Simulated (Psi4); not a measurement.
**AsF3 (SMILES F[As](F)F) at wB97X/cc-pVDZ**

What is the energy change on altering one bond length of AsF3 at wB97X/cc-pVDZ? 

The results are computed with Psi4 1.11.

10 further runs of the same task are left out: 10 that didn't finish.

**Measured values to compare with.**

From NIST CCCBDB, for the gas: dipole moment 2.59 D.

The runs below are set against these values where they give the same quantity.

### 1 The molecule

AsF3: 4 atoms, total charge 0, spin state singlet. As SMILES, `F[As](F)F`. Geometry: relaxed at PBE0-D4/def2-TZVP.

Bond lengths: F1–As2 1.715 Å, As2–F3 1.715 Å, As2–F4 1.715 Å. Angles: F1–As2–F3 95.9°, F1–As2–F4 95.9°, F3–As2–F4 95.9°.

### 2 A single-point energy at wB97X/cc-pVDZ

Contents of job.dat:

```
memory 2200 mb

molecule {
  0 1
  F     -0.84257219     0.74755676     2.57503530
  As    -0.87295898    -0.86405837    -0.23740629
  F      2.27517356    -1.63637054    -0.21304772
  F     -0.55966129     1.75287216    -2.12458129
  units au
  symmetry c1
}

set {
  basis                cc-pVDZ
  puream               true
  e_convergence        1e-09
  d_convergence        1e-08
  scf_type             pk
  dft_radial_points    99
  dft_spherical_points 590
}

e_tot, wfn = energy('wb97x', return_wfn=True)
oeprop(wfn, 'MAYER_INDICES', 'MULLIKEN_CHARGES', 'QUADRUPOLE')
```

Run with:

```sh
$ psi4 job.dat job.out -n 1
```

job.out:

```text
[...]
  Running in c1 symmetry.
[...]
  Nuclear repulsion =  325.340010159981830
[...]
  Multiplicity = 1
[...]
  Nalpha       = 30
  Nbeta        = 30
[...]
    Number of basis functions: 69
[...]
   @RKS iter   1: -2535.15008532822185   -3.46689e+00   1.34078e-02 DIIS/ADIIS
[...]
   @RKS iter  11: -2535.42210542043767   -2.27374e-12   4.96726e-09 DIIS
[...]
    Orbital Energies [Eh]
    ---------------------
    Doubly Occupied:
       1A   -425.818730     2A    -54.014467     3A    -48.304600
       4A    -48.304600     5A    -48.302750     6A    -24.763856
       7A    -24.763840     8A    -24.763837     9A     -7.236874
      10A     -5.298174    11A     -5.298174    12A     -5.290488
      13A     -1.893865    14A     -1.893865    15A     -1.887129
      16A     -1.887129    17A     -1.883342    18A     -1.350342
      19A     -1.305126    20A     -1.305120    21A     -0.778661
      22A     -0.620631    23A     -0.620629    24A     -0.595819
      25A     -0.553114    26A     -0.553114    27A     -0.523775
      28A     -0.523772    29A     -0.515977    30A     -0.438034
[...]
  @RKS Final Energy: -2535.42210542043767
   => Energetics <=
    Nuclear Repulsion Energy =            325.3400101599818299
    One-Electron Energy =               -4178.6429429561958386
    Two-Electron Energy =                1406.5602166712988037
    DFT Exchange-Correlation Energy =     -88.6793892955219434
    Empirical Dispersion Energy =           0.0000000000000000
    VV10 Nonlocal Energy =                  0.0000000000000000
    Total Energy =                      -2535.4221054204372194
[...]
 Multipole Moments:
 ------------------------------------------------------------------------------------
     Multipole            Electronic (a.u.)      Nuclear  (a.u.)        Total (a.u.)
 ------------------------------------------------------------------------------------
 L = 1.  Multiply by 2.5417464519 to convert [e a0] to [Debye]
 Dipole X            :         -1.9551005            1.2532689           -0.7018316
 Dipole Y            :         -1.9352088            1.2404974           -0.6947114
 Dipole Z            :         -0.5317309            0.3408356           -0.1908953
 Magnitude           :                                                    1.0057995
 L = 2.  Multiply by 1.3450342976 to convert [e a0^2] to [Debye ang]
 Quadrupole XX       :        -97.5178714           73.6542724          -23.8635990
 Quadrupole XY       :         31.1475251          -30.3290296            0.8184955
[...]
  Mulliken Charges: (a.u.)
   Center  Symbol    Alpha    Beta     Spin     Total
       1     F     4.67540  4.67540  0.00000 -0.35080
       2    AS    15.97381 15.97381  0.00000  1.05238
       3     F     4.67540  4.67540  0.00000 -0.35079
       4     F     4.67540  4.67540  0.00000 -0.35079
   Total alpha = 30.00000, Total beta = 30.00000, Total charge =  0.00000
  Mayer Bond Indices:
[...]
```

Run time: 70 s. Hardware: 1 thread of Intel Xeon at 2.50GHz (Skylake/Cascade Lake), shared host; peak memory 0.84 GiB.

### 3 The distorted shape, same level

Contents of calc.inp:

```
memory 2.2 GB

molecule geom {
  F
  As 1 1.972701
  F 2 1.715367 1 95.902
  F 2 1.715376 3 95.90342 1 96.58176
  symmetry c1
}

set basis cc-pVDZ
set puream true
set e_convergence 1e-09
set d_convergence 1e-08
set scf_type pk
set dft_radial_points 99
set dft_spherical_points 590

energy("wb97x")
```

Run with:

```sh
$ psi4 -n 1 calc.inp calc.out
```

calc.out:

```text
[...]
  Running in c1 symmetry.
[...]
  Nuclear repulsion =  310.979670566447680
[...]
  Multiplicity = 1
[...]
  Nalpha       = 30
  Nbeta        = 30
[...]
    Number of basis functions: 69
[...]
   @RKS iter   1: -2535.13071518101424   -3.72816e+00   1.34166e-02 ADIIS/DIIS
[...]
   @RKS iter  12: -2535.40260305001357   -1.36424e-12   2.77381e-09 DIIS
[...]
    Orbital Energies [Eh]
    ---------------------
    Doubly Occupied:
       1A   -425.840274     2A    -54.034862     3A    -48.325312
       4A    -48.325002     5A    -48.323407     6A    -24.781206
       7A    -24.781195     8A    -24.713696     9A     -7.253620
      10A     -5.314858    11A     -5.314166    12A     -5.307783
      13A     -1.909786    14A     -1.908204    15A     -1.904005
      16A     -1.902514    17A     -1.900116    18A     -1.351983
      19A     -1.320059    20A     -1.231065    21A     -0.783894
      22A     -0.625570    23A     -0.602963    24A     -0.594868
      25A     -0.552248    26A     -0.536065    27A     -0.535620
      28A     -0.476593    29A     -0.473256    30A     -0.443164
[...]
  @RKS Final Energy: -2535.40260305001357
   => Energetics <=
    Nuclear Repulsion Energy =            310.9796705664476804
    One-Electron Energy =               -4149.7675929607421494
    Two-Electron Energy =                1392.0021562285724031
    DFT Exchange-Correlation Energy =     -88.6168368842916720
    Empirical Dispersion Energy =           0.0000000000000000
    VV10 Nonlocal Energy =                  0.0000000000000000
    Total Energy =                      -2535.4026030500140223
[...]
 Multipole Moments:
 ------------------------------------------------------------------------------------
     Multipole            Electronic (a.u.)      Nuclear  (a.u.)        Total (a.u.)
 ------------------------------------------------------------------------------------
 L = 1.  Multiply by 2.5417464519 to convert [e a0] to [Debye]
 Dipole X            :          1.7691444           -1.1496612            0.6194832
 Dipole Y            :          1.5767050           -1.0246158            0.5520892
 Dipole Z            :          2.1335813           -1.0987139            1.0348674
 Magnitude           :                                                    1.3264662
[...]
```

Wall time 81 s (1 thread of Intel Xeon at 2.50GHz (Skylake/Cascade Lake), shared host); peak memory 0.83 GiB.

### 4 Summary of results

Level: wB97X/cc-pVDZ.

```
                                                          quantity           value
                                         first shape: total energy  -2535.42211 Eh
                                        first shape: dipole moment          2.56 D
                                          first shape: HOMO energy       -11.92 eV
                                          first shape: LUMO energy         1.70 eV
                                        first shape: HOMO–LUMO gap        13.62 eV
                                     distorted shape: total energy  -2535.40260 Eh
                                    distorted shape: dipole moment          3.37 D
                                      distorted shape: HOMO energy       -12.06 eV
                                      distorted shape: LUMO energy         0.50 eV
                                    distorted shape: HOMO–LUMO gap        12.56 eV
energy change with the F1–As2 bond stretched from 1.715 to 1.973 Å        0.531 eV
```

In words: With the F1–As2 bond stretched from 1.715 to 1.973 Å the energy rises by 0.53 eV (12.2 kcal/mol). The first shape isn't relaxed at this level, so the change isn't measured from a minimum. Experiment gives 2.59 D for the dipole moment (NIST CCCBDB), so the computed value is 0.03 D (1.3 %) too low.
